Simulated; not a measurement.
# BGeH4 (doublet): the correlation ladder at distance Ge1–B2 = 3.146 Å, cc-pVDZ

How much of the correlation energy of BGeH4 (doublet) does each wave-function method recover here?

Method: cc-pVDZ, core rule «outside noble gas», up to 15 orbitals frozen; program: unnamed code, Gaussian basis.

Plan: UHF; CCSD(T) on ROHF; CCSD(T) on UHF; BCCD(T) on ROHF; CISD; CCSDT(Q) on ROHF; CCSDT(Q) on UHF; CASSCF and MRCISD+Q, 3 electrons in 3 orbitals; CASSCF and NEVPT2, 3 electrons in 3 orbitals; CASSCF and MRCISD+Q, 9 electrons in 9 orbitals; CASSCF and NEVPT2, 9 electrons in 9 orbitals.

19 further runs of the same task are left out: 1 for a mislabelled method, 15 that didn't finish, 3 set aside as unsound or not needed.

### 1 What is computed

The geometry derives from a PBE0/def2-TZVP stationary point (not a proven minimum). One bond is set to the value named and the two fragments are kept rigid. No spin-orbit coupling is included. The filled d shell of Ge may be among the frozen orbitals whatever the setting's name suggests; the logs give the count.

6 atoms, charge 0, spin multiplicity 2.

Atoms are counted from 1 here; the program's logs count them from 0.

Bond lengths: Ge1–H3 1.536 Å, Ge1–H4 1.536 Å, B2–H5 1.193 Å, B2–H6 1.193 Å. Angles: H3–Ge1–H4 109.7°, H5–B2–H6 121.9°.

In the tables R marks a restricted open-shell determinant and U an unrestricted one; 'pair' is the active space of 3 electrons in 3 orbitals; 'frontier' is the active space of 9 electrons in 9 orbitals; energies count from the table's Hartree-Fock row.

### 2 UHF

in.yaml

```yaml
crystal:
  periodic: [false, false, false]
  atoms:
    - {symbol: Ge, position_ang: [0.000000, 0.000000, 0.454239]}
    - {symbol: B, position_ang: [0.000000, 0.000000, -2.691761]}
    - {symbol: H, position_ang: [0.000000, 1.255258, 1.338886]}
    - {symbol: H, position_ang: [0.000000, -1.255258, 1.338886]}
    - {symbol: H, position_ang: [0.000000, 1.042369, -3.271170]}
    - {symbol: H, position_ang: [0.000000, -1.042369, -3.271170]}
basis:
  gaussian: {orbitals: cc-pVDZ}
magnetization: {spin_polarized: true, initial_magnetization: 1}
hamiltonian: {xc: hf}
output: {orbitals: {seedname: orbitals}}
```

The run is started by

```sh
$ dft run in.yaml --threads 1 --pin off --events-out ev --progress --plain --max-ram 2393MiB
```

Standard output:

```text
Functional definition: HF
  name "HF"
  cite "Fock, Z. Phys. 61, 126 (1930) doi:10.1007/BF01340294"
  parent pbe
  exchange = exact_x
  correlation = 0
632 factors; integrals over basis functions are off by at most 1.2e-3 eV
mean field evaluation 1: about -57201.7176 eV, gradient 9.3e0 eV
mean field evaluation 2: about -57201.7328 eV, gradient 9.3e0 eV
mean field evaluation 4: about -57202.9531 eV, gradient 1.8e0 eV
mean field evaluation 8: about -57203.0648 eV, gradient 9.3e-1 eV
mean field evaluation 16: about -57203.6570 eV, gradient 2.4e-5 eV
mean field evaluation 32: about -57199.8013 eV, gradient 1.0e1 eV
mean field evaluation 64: about -57203.2148 eV, gradient 1.1e0 eV
mean field evaluation 96: about -57203.1968 eV, gradient 1.4e0 eV
mean field -57203.65704689 eV, -2102.1956224419 hartree, gradient 2.9e-5 eV, S^2 1.403892; 7 other end points of the search recorded, 0 dependent functions left out
reference -57203.65704689 eV, -2102.1956224419 hartree; 21, 20 occupied and 40, 41 virtual orbitals, 632 factors
Total energy: -57203.65704689 eV, -2102.1956224419 hartree
```

It took 3.6 s on 1 thread of Arm Neoverse V1, shared host.

From the report: ⟨S²⟩ of the determinant 1.404 (pure doublet: 0.75). The determinant is far from a pure spin state, so its energy mixes those of several spin states (harmless only where they are near-degenerate, as at dissociation).

### 3 CCSD(T) on ROHF

in.yaml, as its differences from that of step 2:

```diff
@@ -11,4 +11,3 @@
   gaussian: {orbitals: cc-pVDZ}
-magnetization: {spin_polarized: true, initial_magnetization: 1}
-hamiltonian: {xc: hf}
-output: {orbitals: {seedname: orbitals}}
+magnetization: {spin_polarized: false, initial_magnetization: 1}
+correlation: {method: ccsd_t, electrons: outside_noble_gas}
```

Launched as before.

Standard output, cut to the lines that bear on the results:

```text
Functional definition: HF
  name "HF"
  cite "Fock, Z. Phys. 61, 126 (1930) doi:10.1007/BF01340294"
  parent pbe
[...]
632 factors; integrals over basis functions are off by at most 1.2e-3 eV
[...]
mean field -57202.93705732 eV, -2102.1691633130 hartree, gradient 2.3e-6 eV, S^2 0.750000; 10 other end points of the search recorded, 0 dependent functions left out
[...]
determinant -57202.93705732 eV, -2102.1691633130 hartree, with singles and doubles -57208.94935485 eV, -2102.3901111719 hartree
determinant -57202.89656880 eV, -2102.1676753874 hartree, with singles and doubles -57208.45313703 eV, -2102.3718755034 hartree
determinant -57202.44717728 eV, -2102.1511605537 hartree, with singles and doubles -57208.40450238 eV, -2102.3700882133 hartree
determinant -57199.64762049 eV, -2102.0482787393 hartree, with singles and doubles -57205.98106005 eV, -2102.2810283501 hartree
[...]
determinant -57202.44717728 eV, -2102.1511605537 hartree, with singles and doubles -57208.65276934 eV, -2102.3792118558 hartree
determinant -57202.80187387 eV, -2102.1641954131 hartree, with singles and doubles -57208.95632107 eV, -2102.3903671759 hartree
determinant -57202.80187387 eV, -2102.1641954131 hartree, with singles and doubles -57208.95919616 eV, -2102.3904728335 hartree
unrestricted determinant -57203.65704689 eV, -2102.1956224419 hartree, S^2 1.4039
15 core orbitals not correlated: weight in the atoms' cores, before any rotation towards them, 0.999 or more for the frozen orbitals, at most 0.000 for the correlated occupied ones
reference -57202.93705732 eV, -2102.1691633130 hartree; 6, 5 occupied and 40, 41 virtual orbitals, 632 factors
second order -4.66635378 eV of doubles, -0.05858037 eV of singles
cycle   1  -6.01556545 eV  change   -5.3e-6 eV  update   4.5e-6
perturbative correction -0.22995871 eV, -0.0084508266 hartree
Total energy: -57209.18258147 eV, -2102.3986820923 hartree
```

It took 20 s on 1 thread of Arm Neoverse V1, shared host.

From the report: correlation -6.2455 eV; T1 0.038; largest double amplitude 0.21.

### 4 CCSD(T) on UHF

in.yaml, as its differences from that of step 3:

```diff
@@ -11,3 +11,3 @@
   gaussian: {orbitals: cc-pVDZ}
-magnetization: {spin_polarized: false, initial_magnetization: 1}
+magnetization: {spin_polarized: true, initial_magnetization: 1}
 correlation: {method: ccsd_t, electrons: outside_noble_gas}
```

Same command.

Standard output, cut to the lines that bear on the results:

```text
Functional definition: HF
  name "HF"
  cite "Fock, Z. Phys. 61, 126 (1930) doi:10.1007/BF01340294"
  parent pbe
[...]
632 factors; integrals over basis functions are off by at most 1.2e-3 eV
[...]
mean field -57203.65704689 eV, -2102.1956224419 hartree, gradient 2.8e-6 eV, S^2 1.403893; 16 other end points of the search recorded, 0 dependent functions left out
determinant -57203.65704689 eV, -2102.1956224419 hartree, with singles and doubles -57208.95027997 eV, -2102.3901451695 hartree
determinant -57203.35071661 eV, -2102.1843650117 hartree, with singles and doubles -57208.62077276 eV, -2102.3780360032 hartree
determinant -57203.10100325 eV, -2102.1751882151 hartree, with singles and doubles -57208.83665016 eV, -2102.3859693512 hartree
determinant -57202.95877651 eV, -2102.1699614786 hartree, with singles and doubles -57208.45417684 eV, -2102.3719137159 hartree
[...]
determinant -57203.10100325 eV, -2102.1751882151 hartree, with singles and doubles -57208.88166429 eV, -2102.3876235898 hartree
determinant -57202.95877651 eV, -2102.1699614786 hartree, with singles and doubles -57208.45434715 eV, -2102.3719199748 hartree
determinant -57202.99586812 eV, -2102.1713245703 hartree, with singles and doubles -57208.93271558 eV, -2102.3894996903 hartree
determinant -57202.99586812 eV, -2102.1713245703 hartree, with singles and doubles -57208.94373964 eV, -2102.3899048168 hartree
15 core orbitals not correlated: weight in the atoms' cores, before any rotation towards them, 0.999 or more for the frozen orbitals, at most 0.000 for the correlated occupied ones
reference -57203.65704689 eV, -2102.1956224419 hartree; 6, 5 occupied and 40, 41 virtual orbitals, 632 factors
second order -3.93856521 eV of doubles, -0.00000000 eV of singles
cycle   1  -5.31398197 eV  change    3.3e-6 eV  update   2.5e-6
perturbative correction -0.17781548 eV, -0.0065345985 hartree
Total energy: -57209.14884435 eV, -2102.3974422759 hartree
```

Run time: 28 s. Hardware: 1 thread of Arm Neoverse V1, shared host.

From the report: ⟨S²⟩ of the determinant 1.404 (pure doublet: 0.75); correlation -5.4918 eV; T1 0.062; largest double amplitude 0.20. The determinant is far from a pure spin state, so its energy mixes those of several spin states (harmless only where they are near-degenerate, as at dissociation).

### 5 BCCD(T) on ROHF

in.yaml, as its differences from that of step 4:

```diff
@@ -11,3 +11,3 @@
   gaussian: {orbitals: cc-pVDZ}
-magnetization: {spin_polarized: true, initial_magnetization: 1}
-correlation: {method: ccsd_t, electrons: outside_noble_gas}
+magnetization: {spin_polarized: false, initial_magnetization: 1}
+correlation: {method: bccd_t, electrons: outside_noble_gas}
```

Same command.

Standard output, cut to the lines that bear on the results:

```text
Functional definition: HF
  name "HF"
  cite "Fock, Z. Phys. 61, 126 (1930) doi:10.1007/BF01340294"
  parent pbe
[...]
632 factors; integrals over basis functions are off by at most 1.2e-3 eV
[...]
mean field -57202.93705732 eV, -2102.1691633130 hartree, gradient 2.3e-6 eV, S^2 0.750000; 10 other end points of the search recorded, 0 dependent functions left out
[...]
determinant -57202.93705732 eV, -2102.1691633130 hartree, with singles and doubles -57208.94935485 eV, -2102.3901111719 hartree
determinant -57202.89656880 eV, -2102.1676753874 hartree, with singles and doubles -57208.45313703 eV, -2102.3718755034 hartree
determinant -57202.44717728 eV, -2102.1511605537 hartree, with singles and doubles -57208.40450238 eV, -2102.3700882133 hartree
determinant -57199.64762049 eV, -2102.0482787393 hartree, with singles and doubles -57205.98106005 eV, -2102.2810283501 hartree
[...]
determinant -57202.44717728 eV, -2102.1511605537 hartree, with singles and doubles -57208.65276934 eV, -2102.3792118558 hartree
determinant -57202.80187387 eV, -2102.1641954131 hartree, with singles and doubles -57208.95632107 eV, -2102.3903671759 hartree
determinant -57202.80187387 eV, -2102.1641954131 hartree, with singles and doubles -57208.95919616 eV, -2102.3904728335 hartree
unrestricted determinant -57203.65704689 eV, -2102.1956224419 hartree, S^2 1.4039
15 core orbitals not correlated: weight in the atoms' cores, before any rotation towards them, 0.999 or more for the frozen orbitals, at most 0.000 for the correlated occupied ones
reference -57202.93705732 eV, -2102.1691633130 hartree; 6, 5 occupied and 40, 41 virtual orbitals, 632 factors
second order -4.66635378 eV of doubles, -0.05858037 eV of singles
cycle   1  -6.01712021 eV  change   -1.6e-3 eV  update   2.6e-2
[...]
cycle  16  -6.01636639 eV  change    4.4e-7 eV  update   4.5e-6
perturbative correction -0.21971240 eV, -0.0080742817 hartree
Total energy: -57209.17313611 eV, -2102.3983349816 hartree
```

Wall time 23 s (1 thread of Arm Neoverse V1, shared host).

From the report: correlation -6.2361 eV; largest double amplitude 0.20.

### 6 CISD

in.yaml, as its differences from that of step 5:

```diff
@@ -12,2 +12,2 @@
 magnetization: {spin_polarized: false, initial_magnetization: 1}
-correlation: {method: bccd_t, electrons: outside_noble_gas}
+correlation: {active_space: {ras: {orbitals: [5, 1, 40], electrons: 11, max_holes: 2, max_particles: 2}, fixed_orbitals: true}}
```

Launched as before.

Standard output:

```text
Functional definition: HF
  name "HF"
  cite "Fock, Z. Phys. 61, 126 (1930) doi:10.1007/BF01340294"
  parent pbe
  exchange = exact_x
  correlation = 0
632 factors; integrals over basis functions are off by at most 1.2e-3 eV
mean field evaluation 1: about -57201.7190 eV, gradient 1.3e1 eV
mean field evaluation 2: about -57201.7341 eV, gradient 1.3e1 eV
mean field evaluation 4: about -57202.8784 eV, gradient 2.3e0 eV
mean field evaluation 8: about -57202.9351 eV, gradient 3.2e-1 eV
mean field evaluation 16: about -57199.2329 eV, gradient 1.8e1 eV
mean field evaluation 32: about -57202.4468 eV, gradient 1.4e-1 eV
mean field evaluation 64: about -57202.7500 eV, gradient 1.3e0 eV
mean field evaluation 96: about -57202.4350 eV, gradient 1.0e0 eV
mean field -57202.93705732 eV, -2102.1691633130 hartree, gradient 2.3e-6 eV, S^2 0.750000; 9 other end points of the search recorded, 0 dependent functions left out
reference -57202.93705732 eV, -2102.1691633130 hartree; 21, 20 occupied and 40, 41 virtual orbitals, 632 factors
state -57208.36739177 eV, -2102.3687244235 hartree
Total energy: -57208.36739177 eV, -2102.3687244235 hartree
```

It took 6.5 s on 1 thread of Arm Neoverse V1, shared host.

From the report: 30,034 determinants.

### 7 CCSDT(Q) on ROHF

in.yaml, as its differences from that of step 6:

```diff
@@ -12,2 +12,2 @@
 magnetization: {spin_polarized: false, initial_magnetization: 1}
-correlation: {active_space: {ras: {orbitals: [5, 1, 40], electrons: 11, max_holes: 2, max_particles: 2}, fixed_orbitals: true}}
+correlation: {method: ccsdt_q, electrons: outside_noble_gas}
```

Launched as before.

Standard output, cut to the lines that bear on the results:

```text
Functional definition: HF
  name "HF"
  cite "Fock, Z. Phys. 61, 126 (1930) doi:10.1007/BF01340294"
  parent pbe
[...]
1177 factors; integrals over basis functions are off by at most 2.5e-7 eV
[...]
mean field -57202.93712363 eV, -2102.1691657499 hartree, gradient 1.2e-6 eV, S^2 0.750000; 10 other end points of the search recorded, 0 dependent functions left out
[...]
determinant -57202.93712363 eV, -2102.1691657499 hartree, with singles and doubles -57208.94941195 eV, -2102.3901132704 hartree
determinant -57202.89663843 eV, -2102.1676779465 hartree, with singles and doubles -57208.45320249 eV, -2102.3718779091 hartree
determinant -57202.44724927 eV, -2102.1511631994 hartree, with singles and doubles -57208.40455683 eV, -2102.3700902143 hartree
determinant -57199.64768701 eV, -2102.0482811838 hartree, with singles and doubles -57205.98130499 eV, -2102.2810373516 hartree
[...]
determinant -57202.44724927 eV, -2102.1511631994 hartree, with singles and doubles -57208.65282681 eV, -2102.3792139678 hartree
determinant -57202.80193900 eV, -2102.1641978065 hartree, with singles and doubles -57208.95637900 eV, -2102.3903693048 hartree
determinant -57202.80193900 eV, -2102.1641978065 hartree, with singles and doubles -57208.95925377 eV, -2102.3904749508 hartree
unrestricted determinant -57203.65711562 eV, -2102.1956249675 hartree, S^2 1.4039
15 core orbitals not correlated: weight in the atoms' cores, before any rotation towards them, 0.999 or more for the frozen orbitals, at most 0.000 for the correlated occupied ones
reference -57202.93712363 eV, -2102.1691657499 hartree; 6, 5 occupied and 40, 41 virtual orbitals, 1177 factors
second order -4.66639649 eV of doubles, -0.05858013 eV of singles
cycle   1  -5.57180852 eV  change   -8.5e-1 eV  update   1.1e-1
[...]
cycle  24  -6.31191681 eV  change    2.6e-7 eV  update   9.5e-7
perturbative correction -0.01934333 eV, -0.0007108543 hartree
Total energy: -57209.26838377 eV, -2102.4018352686 hartree
```

Wall time 1.8 min (1 thread of Arm Neoverse V1, shared host); peak memory 0.95 GiB.

From the report: correlation -6.3313 eV; T1 0.041; largest double amplitude 0.25.

[end of part 1 of 2]
